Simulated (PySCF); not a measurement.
# From one method to the next for SnH3

Starting from one script, swap the method and compare what comes out for SnH3.

The runs use PySCF 2.14.0; method and basis as typed in the scripts.

3 further runs of the same task are left out: 1 for a known fault of the program, 2 that didn't finish. Runs told in other sessions of the task aren't counted.

### 1 Starting geometry

SnH3: 4 atoms, charge 0, spin multiplicity 2.

Bond lengths: Sn1–H2 1.715 Å, Sn1–H3 1.715 Å, Sn1–H4 1.715 Å. Angles: H2–Sn1–H3 109.7°, H2–Sn1–H4 109.7°, H3–Sn1–H4 109.7°.

As a file:

```xyz
4
H3Sn
Sn    0.0000    0.0000   -0.0139
H     1.6188    0.0000    0.5521
H    -0.8094    1.4020    0.5521
H    -0.8094   -1.4020    0.5521
```

### 2 The run that the others are compared with

Input file input.py:

```python
from pyscf import gto, dft

mol = gto.M(
    atom='Sn 0 0 -0.0139; H 1.6188 0 0.5521; H -0.8094 1.402 0.5521; H -0.8094 -1.402 0.5521',
    basis='def2-svpd',
    ecp={'Sn': 'def2-svpd'},
    charge=0,
    spin=1,
    symmetry=True,
    verbose=4,
)
mf = dft.ROKS(mol, xc='pbe0')
mf.kernel()
mf.mulliken_pop()
mf.dip_moment()
print('orbital energies (hartree):', mf.mo_energy[..., max(0, mol.nelec[1]-3):mol.nelec[0]+3].round(4))
```

Command:

```bash
$ OMP_NUM_THREADS=1 python input.py
```

Log:

```text
PySCF version 2.14.0

[INPUT] verbose = 4
[INPUT] num. atoms = 4
[INPUT] num. electrons = 25
[INPUT] charge = 0
[INPUT] spin (= nelec alpha-beta = 2S) = 1
[INPUT] symmetry True subgroup None
[INPUT] Mole.unit = angstrom
[INPUT] Symbol           X                Y                Z      unit          X                Y                Z       unit  Magmom
[INPUT]  1 Sn     0.000000000000   0.000000000000  -0.013900000000 AA    0.000000000000   0.000000000000  -0.026267193131 Bohr   0.0
[INPUT]  2 H      1.618800000000   0.000000000000   0.552100000000 AA    3.059088650446   0.000000000000   1.043317793372 Bohr   0.0
[INPUT]  3 H     -0.809400000000   1.402000000000   0.552100000000 AA   -1.529544325223   2.649396026640   1.043317793372 Bohr   0.0
[INPUT]  4 H     -0.809400000000  -1.402000000000   0.552100000000 AA   -1.529544325223  -2.649396026640   1.043317793372 Bohr   0.0

nuclear repulsion = 20.9317455325264
point group symmetry = Cs
symmetry origin: [0.         0.         0.03427535]
symmetry axis x: [ 0.  0. -1.]
symmetry axis y: [1. 0. 0.]
symmetry axis z: [ 0.0000000e+00 -1.0000000e+00  7.4625638e-17]
num. orbitals of irrep A' = 36
num. orbitals of irrep A" = 20
number of shells = 24
number of NR pGTOs = 97
number of NR cGTOs = 56
basis = def2-svpd
ecp = {'Sn': 'def2-svpd'}

******** <class 'pyscf.dft.rks_symm.SymAdaptedROKS'> ********
method = SymAdaptedROKS
initial guess = minao
damping factor = 0
level_shift factor = 0
DIIS = <class 'pyscf.scf.diis.CDIIS'>
diis_start_cycle = 1
diis_space = 8
diis_damp = 0
SCF conv_tol = 1e-09
SCF conv_tol_grad = None
SCF max_cycles = 50
direct_scf = True
direct_scf_tol = 1e-13
num. doubly occ = 12  num. singly occ = 1
XC library pyscf.dft.libxc version 7.0.0
    S. Lehtola, C. Steigemann, M. J.T. Oliveira, and M. A.L. Marques.,  SoftwareX 7, 1–5 (2018)
XC functionals = pbe0
    C. Adamo and V. Barone.,  J. Chem. Phys. 110, 6158 (1999)
    M. Ernzerhof and G. E. Scuseria.,  J. Chem. Phys. 110, 5029 (1999)
radial grids:
    Treutler-Ahlrichs [JCP 102, 346 (1995); DOI:10.1063/1.469408] (M4) radial grids

becke partition: Becke, JCP 88, 2547 (1988); DOI:10.1063/1.454033
pruning grids: <function nwchem_prune>
grids dens level: 3
symmetrized grids: True
atomic radii adjust function: <function treutler_atomic_radii_adjust>
small_rho_cutoff = 0
Freeze 0 electrons in irreps []
    25 free electrons in irreps A' A"
Set gradient conv threshold to 3.16228e-05
tot grids = 51384
init E= -192.818950909783
HOMO (A') = -0.79968608269534  LUMO (A') = -0.508234855604122
cycle= 1 E= -214.983102809288  delta_E= -22.2  |g|=  2.2  |ddm|= 5.16
HOMO (A') = 0.0262679380829862  LUMO (A') = 0.055546560179133
cycle= 2 E= -215.130243173937  delta_E= -0.147  |g|= 2.25  |ddm|= 4.71
HOMO (A') = -0.159144893132714  LUMO (A') = 0.00302433770183708
cycle= 3 E= -216.031446316792  delta_E= -0.901  |g|= 0.0489  |ddm|= 2.29
HOMO (A') = -0.169846673270286  LUMO (A') = 0.00109645023454341
cycle= 4 E= -216.032101815808  delta_E= -0.000655  |g|= 0.0145  |ddm|= 0.145
HOMO (A') = -0.167441780934968  LUMO (A') = 0.00210437385073892
cycle= 5 E= -216.032186173622  delta_E= -8.44e-05  |g|= 0.00128  |ddm|= 0.0242
HOMO (A') = -0.16713322394317  LUMO (A') = 0.00214015166868187
cycle= 6 E= -216.032187424156  delta_E= -1.25e-06  |g|= 0.000433  |ddm|= 0.0033
HOMO (A') = -0.167207830747135  LUMO (A') = 0.0021633595162136
cycle= 7 E= -216.032187536234  delta_E= -1.12e-07  |g|= 4.37e-05  |ddm|= 0.000638
HOMO (A') = -0.167194079042697  LUMO (A') = 0.00216318837293361
cycle= 8 E= -216.032187538226  delta_E= -1.99e-09  |g|= 3.74e-06  |ddm|= 0.000121
HOMO (A') = -0.16719561122844  LUMO (A') = 0.00216230726668698
cycle= 9 E= -216.032187538234  delta_E= -7.84e-12  |g|= 4.36e-07  |ddm|= 1.17e-05
HOMO (A') = -0.167195352698724  LUMO (A') = 0.00216244710319913
Extra cycle  E= -216.032187538235  delta_E= -1.53e-12  |g|= 3.18e-07  |ddm|= 1.16e-06
converged SCF energy = -216.032187538235
 ** Mulliken pop  **
pop of  0 Sn 4s           1.60133
pop of  0 Sn 5s           0.42447
pop of  0 Sn 6s           1.13221
pop of  0 Sn 7s           0.36197
pop of  0 Sn 8s           0.00615
pop of  0 Sn 4px          1.07911
pop of  0 Sn 4py          1.07911
pop of  0 Sn 4pz          1.08349
pop of  0 Sn 5px          0.92487
pop of  0 Sn 5py          0.92487
pop of  0 Sn 5pz          0.91850
pop of  0 Sn 6px          0.54819
pop of  0 Sn 6py          0.54818
pop of  0 Sn 6pz          0.41899
pop of  0 Sn 7px          0.25083
pop of  0 Sn 7py          0.25083
pop of  0 Sn 7pz          0.32647
pop of  0 Sn 4dxy         1.93941
pop of  0 Sn 4dyz         1.94132
pop of  0 Sn 4dz^2        1.94050
pop of  0 Sn 4dxz         1.94132
pop of  0 Sn 4dx2-y2      1.93941
pop of  0 Sn 5dxy         0.08584
pop of  0 Sn 5dyz         0.07342
pop of  0 Sn 5dz^2        0.06613
pop of  0 Sn 5dxz         0.07342
pop of  0 Sn 5dx2-y2      0.08584
pop of  0 Sn 6dxy         0.00439
pop of  0 Sn 6dyz         0.00273
pop of  0 Sn 6dz^2        0.00237
pop of  0 Sn 6dxz         0.00273
pop of  0 Sn 6dx2-y2      0.00439
pop of  1 H 1s            0.67553
pop of  1 H 2s            0.32084
pop of  1 H 2px           0.00663
pop of  1 H 2py           0.00080
pop of  1 H 2pz           0.00195
pop of  1 H 3px          -0.00355
pop of  1 H 3py          -0.00016
pop of  1 H 3pz           0.00369
pop of  2 H 1s            0.67551
pop of  2 H 2s            0.32087
pop of  2 H 2px           0.00226
pop of  2 H 2py           0.00518
pop of  2 H 2pz           0.00195
pop of  2 H 3px          -0.00101
pop of  2 H 3py          -0.00271
pop of  2 H 3pz           0.00369
pop of  3 H 1s            0.67551
pop of  3 H 2s            0.32087
pop of  3 H 2px           0.00226
pop of  3 H 2py           0.00518
pop of  3 H 2pz           0.00195
pop of  3 H 3px          -0.00101
pop of  3 H 3py          -0.00271
pop of  3 H 3pz           0.00369
 ** Mulliken atomic charges  **
charge of    0Sn =      0.01722
charge of    1H =     -0.00573
charge of    2H =     -0.00575
charge of    3H =     -0.00575
Dipole moment(X, Y, Z, Debye):  0.00005, -0.00000, -0.27743
orbital energies (hartree): [-0.5177 -0.3364 -0.3364 -0.1672  0.0022  0.0267  0.0267]
```

Wall time 5.7 s (1 thread of Arm Neoverse N1, shared host); peak memory 0.24 GiB.

Base result: E(SCF) = -216.032188 Eh, 9 cycles, μ = 0.28 D.

### 3 B3lyp5

Variant 1 changes functional: pbe0 → b3lyp5.

Changes to input.py since step 2:

```diff
@@ -11,3 +11,3 @@
 )
-mf = dft.ROKS(mol, xc='pbe0')
+mf = dft.ROKS(mol, xc='b3lyp5')
 mf.kernel()
```

Command:

```bash
$ OMP_NUM_THREADS=1 python input.py
```

Log:

```text
PySCF version 2.14.0

[INPUT] verbose = 4
[INPUT] num. atoms = 4
[INPUT] num. electrons = 25
[INPUT] charge = 0
[INPUT] spin (= nelec alpha-beta = 2S) = 1
[INPUT] symmetry True subgroup None
[INPUT] Mole.unit = angstrom
[INPUT] Symbol           X                Y                Z      unit          X                Y                Z       unit  Magmom
[INPUT]  1 Sn     0.000000000000   0.000000000000  -0.013900000000 AA    0.000000000000   0.000000000000  -0.026267193131 Bohr   0.0
[INPUT]  2 H      1.618800000000   0.000000000000   0.552100000000 AA    3.059088650446   0.000000000000   1.043317793372 Bohr   0.0
[INPUT]  3 H     -0.809400000000   1.402000000000   0.552100000000 AA   -1.529544325223   2.649396026640   1.043317793372 Bohr   0.0
[INPUT]  4 H     -0.809400000000  -1.402000000000   0.552100000000 AA   -1.529544325223  -2.649396026640   1.043317793372 Bohr   0.0

nuclear repulsion = 20.9317455325264
point group symmetry = Cs
symmetry origin: [0.         0.         0.03427535]
symmetry axis x: [ 0.  0. -1.]
symmetry axis y: [1. 0. 0.]
symmetry axis z: [ 0.0000000e+00 -1.0000000e+00  7.4625638e-17]
num. orbitals of irrep A' = 36
num. orbitals of irrep A" = 20
number of shells = 24
number of NR pGTOs = 97
number of NR cGTOs = 56
basis = def2-svpd
ecp = {'Sn': 'def2-svpd'}

******** <class 'pyscf.dft.rks_symm.SymAdaptedROKS'> ********
method = SymAdaptedROKS
initial guess = minao
damping factor = 0
level_shift factor = 0
DIIS = <class 'pyscf.scf.diis.CDIIS'>
diis_start_cycle = 1
diis_space = 8
diis_damp = 0
SCF conv_tol = 1e-09
SCF conv_tol_grad = None
SCF max_cycles = 50
direct_scf = True
direct_scf_tol = 1e-13
num. doubly occ = 12  num. singly occ = 1
XC library pyscf.dft.libxc version 7.0.0
    S. Lehtola, C. Steigemann, M. J.T. Oliveira, and M. A.L. Marques.,  SoftwareX 7, 1–5 (2018)
XC functionals = b3lyp5
    P. A. M. Dirac.,  Math. Proc. Cambridge Philos. Soc. 26, 376 (1930)
    F. Bloch.,  Z. Phys. 57, 545 (1929)
    A. D. Becke.,  Phys. Rev. A 38, 3098 (1988)
    C. Lee, W. Yang, and R. G. Parr.,  Phys. Rev. B 37, 785 (1988)
    B. Miehlich, A. Savin, H. Stoll, and H. Preuss.,  Chem. Phys. Lett. 157, 200 (1989)
    S. H. Vosko, L. Wilk, and M. Nusair.,  Can. J. Phys. 58, 1200 (1980)
radial grids:
    Treutler-Ahlrichs [JCP 102, 346 (1995); DOI:10.1063/1.469408] (M4) radial grids

becke partition: Becke, JCP 88, 2547 (1988); DOI:10.1063/1.454033
pruning grids: <function nwchem_prune>
grids dens level: 3
symmetrized grids: True
atomic radii adjust function: <function treutler_atomic_radii_adjust>
small_rho_cutoff = 0
Freeze 0 electrons in irreps []
    25 free electrons in irreps A' A"
Set gradient conv threshold to 3.16228e-05
tot grids = 51384
init E= -192.872448978857
HOMO (A') = -0.799111090747903  LUMO (A') = -0.51431506010776
cycle= 1 E= -214.915309359421  delta_E=  -22  |g|= 2.26  |ddm|= 5.26
HOMO (A') = 0.0257135954371641  LUMO (A') = 0.0524684222178209
cycle= 2 E= -214.92225493092  delta_E= -0.00695  |g|= 2.48  |ddm|= 5.05
HOMO (A') = -0.16062616421512  LUMO (A') = -0.00543000849047193
cycle= 3 E= -216.015745192168  delta_E= -1.09  |g|= 0.0497  |ddm|=  2.7
HOMO (A') = -0.1707923045491  LUMO (A') = -0.00720556545437301
cycle= 4 E= -216.016307700566  delta_E= -0.000563  |g|= 0.0182  |ddm|= 0.11
HOMO (A') = -0.167691548337054  LUMO (A') = -0.00616820941000107
cycle= 5 E= -216.016449591852  delta_E= -0.000142  |g|= 0.000821  |ddm|= 0.0276
HOMO (A') = -0.167570741844559  LUMO (A') = -0.00609325781911352
cycle= 6 E= -216.016450212936  delta_E= -6.21e-07  |g|= 5.72e-05  |ddm|= 0.0021
HOMO (A') = -0.16756442716893  LUMO (A') = -0.00609240939557676
cycle= 7 E= -216.01645021726  delta_E= -4.32e-09  |g|= 4.25e-06  |ddm|= 0.000184
HOMO (A') = -0.167565877185755  LUMO (A') = -0.00609305828004914
cycle= 8 E= -216.016450217273  delta_E= -1.26e-11  |g|= 1.36e-06  |ddm|= 1.52e-05
HOMO (A') = -0.167565167095137  LUMO (A') = -0.00609292963665453
Extra cycle  E= -216.016450217274  delta_E= -1.34e-12  |g|= 1.21e-06  |ddm|= 3.73e-06
converged SCF energy = -216.016450217274
 ** Mulliken pop  **
pop of  0 Sn 4s           1.60203
pop of  0 Sn 5s           0.42532
pop of  0 Sn 6s           1.16411
pop of  0 Sn 7s           0.40087
pop of  0 Sn 8s           0.00760
pop of  0 Sn 4px          1.07949
pop of  0 Sn 4py          1.07949
pop of  0 Sn 4pz          1.08374
pop of  0 Sn 5px          0.92471
pop of  0 Sn 5py          0.92471
pop of  0 Sn 5pz          0.91836
pop of  0 Sn 6px          0.54249
pop of  0 Sn 6py          0.54248
pop of  0 Sn 6pz          0.41124
pop of  0 Sn 7px          0.27531
pop of  0 Sn 7py          0.27532
pop of  0 Sn 7pz          0.33343
pop of  0 Sn 4dxy         1.93870
pop of  0 Sn 4dyz         1.94025
pop of  0 Sn 4dz^2        1.93921
pop of  0 Sn 4dxz         1.94025
pop of  0 Sn 4dx2-y2      1.93870
pop of  0 Sn 5dxy         0.08520
pop of  0 Sn 5dyz         0.07388
pop of  0 Sn 5dz^2        0.06707
pop of  0 Sn 5dxz         0.07388
pop of  0 Sn 5dx2-y2      0.08520
pop of  0 Sn 6dxy         0.00561
pop of  0 Sn 6dyz         0.00355
pop of  0 Sn 6dz^2        0.00243
pop of  0 Sn 6dxz         0.00355
pop of  0 Sn 6dx2-y2      0.00561
pop of  1 H 1s            0.69190
pop of  1 H 2s            0.27284
pop of  1 H 2px           0.00660
pop of  1 H 2py           0.00076
pop of  1 H 2pz           0.00190
pop of  1 H 3px          -0.00788
pop of  1 H 3py          -0.00129
pop of  1 H 3pz           0.00389
pop of  2 H 1s            0.69188
pop of  2 H 2s            0.27288
pop of  2 H 2px           0.00222
pop of  2 H 2py           0.00514
pop of  2 H 2pz           0.00190
pop of  2 H 3px          -0.00294
pop of  2 H 3py          -0.00623
pop of  2 H 3pz           0.00389
pop of  3 H 1s            0.69188
pop of  3 H 2s            0.27288
pop of  3 H 2px           0.00222
pop of  3 H 2py           0.00514
pop of  3 H 2pz           0.00190
pop of  3 H 3px          -0.00294
pop of  3 H 3py          -0.00623
pop of  3 H 3pz           0.00389
 ** Mulliken atomic charges  **
charge of    0Sn =     -0.09381
charge of    1H =      0.03128
charge of    2H =      0.03126
charge of    3H =      0.03126
Dipole moment(X, Y, Z, Debye):  0.00005, -0.00000, -0.34202
orbital energies (hartree): [-0.5049 -0.3257 -0.3257 -0.1676 -0.0061  0.0201  0.0201]
```

Run time: 5.4 s. Hardware: 1 thread of Arm Neoverse N1, shared host.

Result: E(SCF) = -216.016450 Eh, 8 cycles, μ = 0.34 D.

### 4 X3lyp

Variant 2 changes functional: pbe0 → x3lyp.

Changes to input.py since step 2:

```diff
@@ -11,3 +11,3 @@
 )
-mf = dft.ROKS(mol, xc='pbe0')
+mf = dft.ROKS(mol, xc='x3lyp')
 mf.kernel()
```

Command:

```bash
$ OMP_NUM_THREADS=1 python input.py
```

Log:

```text
PySCF version 2.14.0

[INPUT] verbose = 4
[INPUT] num. atoms = 4
[INPUT] num. electrons = 25
[INPUT] charge = 0
[INPUT] spin (= nelec alpha-beta = 2S) = 1
[INPUT] symmetry True subgroup None
[INPUT] Mole.unit = angstrom
[INPUT] Symbol           X                Y                Z      unit          X                Y                Z       unit  Magmom
[INPUT]  1 Sn     0.000000000000   0.000000000000  -0.013900000000 AA    0.000000000000   0.000000000000  -0.026267193131 Bohr   0.0
[INPUT]  2 H      1.618800000000   0.000000000000   0.552100000000 AA    3.059088650446   0.000000000000   1.043317793372 Bohr   0.0
[INPUT]  3 H     -0.809400000000   1.402000000000   0.552100000000 AA   -1.529544325223   2.649396026640   1.043317793372 Bohr   0.0
[INPUT]  4 H     -0.809400000000  -1.402000000000   0.552100000000 AA   -1.529544325223  -2.649396026640   1.043317793372 Bohr   0.0

nuclear repulsion = 20.9317455325264
point group symmetry = Cs
symmetry origin: [0.         0.         0.03427535]
symmetry axis x: [ 0.  0. -1.]
symmetry axis y: [1. 0. 0.]
symmetry axis z: [ 0.0000000e+00 -1.0000000e+00  7.4625638e-17]
num. orbitals of irrep A' = 36
num. orbitals of irrep A" = 20
number of shells = 24
number of NR pGTOs = 97
number of NR cGTOs = 56
basis = def2-svpd
ecp = {'Sn': 'def2-svpd'}

******** <class 'pyscf.dft.rks_symm.SymAdaptedROKS'> ********
method = SymAdaptedROKS
initial guess = minao
damping factor = 0
level_shift factor = 0
DIIS = <class 'pyscf.scf.diis.CDIIS'>
diis_start_cycle = 1
diis_space = 8
diis_damp = 0
SCF conv_tol = 1e-09
SCF conv_tol_grad = None
SCF max_cycles = 50
direct_scf = True
direct_scf_tol = 1e-13
num. doubly occ = 12  num. singly occ = 1
XC library pyscf.dft.libxc version 7.0.0
    S. Lehtola, C. Steigemann, M. J.T. Oliveira, and M. A.L. Marques.,  SoftwareX 7, 1–5 (2018)
XC functionals = x3lyp
    X. Xu and W. A. Goddard.,  Proc. Natl. Acad. Sci. U. S. A. 101, 2673 (2004)
radial grids:
    Treutler-Ahlrichs [JCP 102, 346 (1995); DOI:10.1063/1.469408] (M4) radial grids

becke partition: Becke, JCP 88, 2547 (1988); DOI:10.1063/1.454033
pruning grids: <function nwchem_prune>
grids dens level: 3
symmetrized grids: True
atomic radii adjust function: <function treutler_atomic_radii_adjust>
small_rho_cutoff = 0
Freeze 0 electrons in irreps []
    25 free electrons in irreps A' A"
Set gradient conv threshold to 3.16228e-05
tot grids = 51384
init E= -192.875191772358
HOMO (A') = -0.799438965850329  LUMO (A') = -0.513629068191146
cycle= 1 E= -214.951153670969  delta_E= -22.1  |g|= 2.24  |ddm|= 5.24
HOMO (A') = 0.0215811566034594  LUMO (A') = 0.0492322349362171
cycle= 2 E= -214.997448649884  delta_E= -0.0463  |g|= 2.41  |ddm|= 4.95
HOMO (A') = -0.163681419133741  LUMO (A') = -0.0074173546303431
cycle= 3 E= -216.037614286239  delta_E= -1.04  |g|= 0.0485  |ddm|= 2.56
HOMO (A') = -0.172942342529216  LUMO (A') = -0.00836094484164018
cycle= 4 E= -216.038170489045  delta_E= -0.000556  |g|= 0.0177  |ddm|= 0.107
HOMO (A') = -0.169764729652225  LUMO (A') = -0.00715416931863633
cycle= 5 E= -216.038299868264  delta_E= -0.000129  |g|= 0.00085  |ddm|= 0.0265
HOMO (A') = -0.16951457728795  LUMO (A') = -0.007092392364898
cycle= 6 E= -216.038300517742  delta_E= -6.49e-07  |g|= 0.000274  |ddm|= 0.00223
HOMO (A') = -0.169574154890269  LUMO (A') = -0.0070868807745077
cycle= 7 E= -216.038300560633  delta_E= -4.29e-08  |g|= 4.74e-05  |ddm|= 0.000423
HOMO (A') = -0.169567414396989  LUMO (A') = -0.00708990990220659
cycle= 8 E= -216.03830056245  delta_E= -1.82e-09  |g|= 1.67e-06  |ddm|= 9.47e-05
HOMO (A') = -0.169566315931166  LUMO (A') = -0.00708944780007581
cycle= 9 E= -216.038300562451  delta_E= -1.56e-12  |g|= 3.54e-07  |ddm|= 5.04e-06
HOMO (A') = -0.169566549433482  LUMO (A') = -0.00708954431772035
Extra cycle  E= -216.038300562452  delta_E= -5.4e-13  |g|= 2.8e-07  |ddm|= 1.13e-06
converged SCF energy = -216.038300562452
 ** Mulliken pop  **
pop of  0 Sn 4s           1.60183
pop of  0 Sn 5s           0.42528
pop of  0 Sn 6s           1.15986
pop of  0 Sn 7s           0.40209
pop of  0 Sn 8s           0.00824
pop of  0 Sn 4px          1.07935
pop of  0 Sn 4py          1.07935
pop of  0 Sn 4pz          1.08361
pop of  0 Sn 5px          0.92478
pop of  0 Sn 5py          0.92478
pop of  0 Sn 5pz          0.91841
pop of  0 Sn 6px          0.54292
pop of  0 Sn 6py          0.54291
pop of  0 Sn 6pz          0.41168
pop of  0 Sn 7px          0.27995
pop of  0 Sn 7py          0.27996
pop of  0 Sn 7pz          0.33501
pop of  0 Sn 4dxy         1.93894
pop of  0 Sn 4dyz         1.94049
pop of  0 Sn 4dz^2        1.93945
pop of  0 Sn 4dxz         1.94049
pop of  0 Sn 4dx2-y2      1.93894
pop of  0 Sn 5dxy         0.08533
pop of  0 Sn 5dyz         0.07385
pop of  0 Sn 5dz^2        0.06691
pop of  0 Sn 5dxz         0.07385
pop of  0 Sn 5dx2-y2      0.08533
pop of  0 Sn 6dxy         0.00570
pop of  0 Sn 6dyz         0.00376
pop of  0 Sn 6dz^2        0.00241
pop of  0 Sn 6dxz         0.00376
pop of  0 Sn 6dx2-y2      0.00570
pop of  1 H 1s            0.69060
pop of  1 H 2s            0.27062
pop of  1 H 2px           0.00664
pop of  1 H 2py           0.00076
pop of  1 H 2pz           0.00190
pop of  1 H 3px          -0.00779
pop of  1 H 3py          -0.00161
pop of  1 H 3pz           0.00390
pop of  2 H 1s            0.69058
pop of  2 H 2s            0.27066
pop of  2 H 2px           0.00223
pop of  2 H 2py           0.00517
pop of  2 H 2pz           0.00190
pop of  2 H 3px          -0.00315
pop of  2 H 3py          -0.00625
pop of  2 H 3pz           0.00390
pop of  3 H 1s            0.69058
pop of  3 H 2s            0.27066
pop of  3 H 2px           0.00223
pop of  3 H 2py           0.00517
pop of  3 H 2pz           0.00190
pop of  3 H 3px          -0.00315
pop of  3 H 3py          -0.00625
pop of  3 H 3pz           0.00390
 ** Mulliken atomic charges  **
charge of    0Sn =     -0.10492
charge of    1H =      0.03498
charge of    2H =      0.03497
charge of    3H =      0.03497
Dipole moment(X, Y, Z, Debye):  0.00005,  0.00000, -0.34222
orbital energies (hartree): [-0.5106 -0.3304 -0.3304 -0.1696 -0.0071  0.0193  0.0193]
```

Wall time 6 s (1 thread of Arm Neoverse N1, shared host).

Result: E(SCF) = -216.038301 Eh, 9 cycles, μ = 0.34 D.

### 5 Side by side

```csv
run,E(SCF) (hartree),from base (eV),cycles,SCF dipole (D)
base,-216.032188,0,9,0.28
b3lyp5,-216.016450,not comparable,8,0.34
x3lyp,-216.038301,not comparable,9,0.34
```

Wall time on 1 thread of Arm Neoverse N1, shared host, start-up included: base 5.7 s; b3lyp5 5.4 s; x3lyp 6 s.

In words: Total energies of different functionals can't be compared with each other; differences within one functional can.
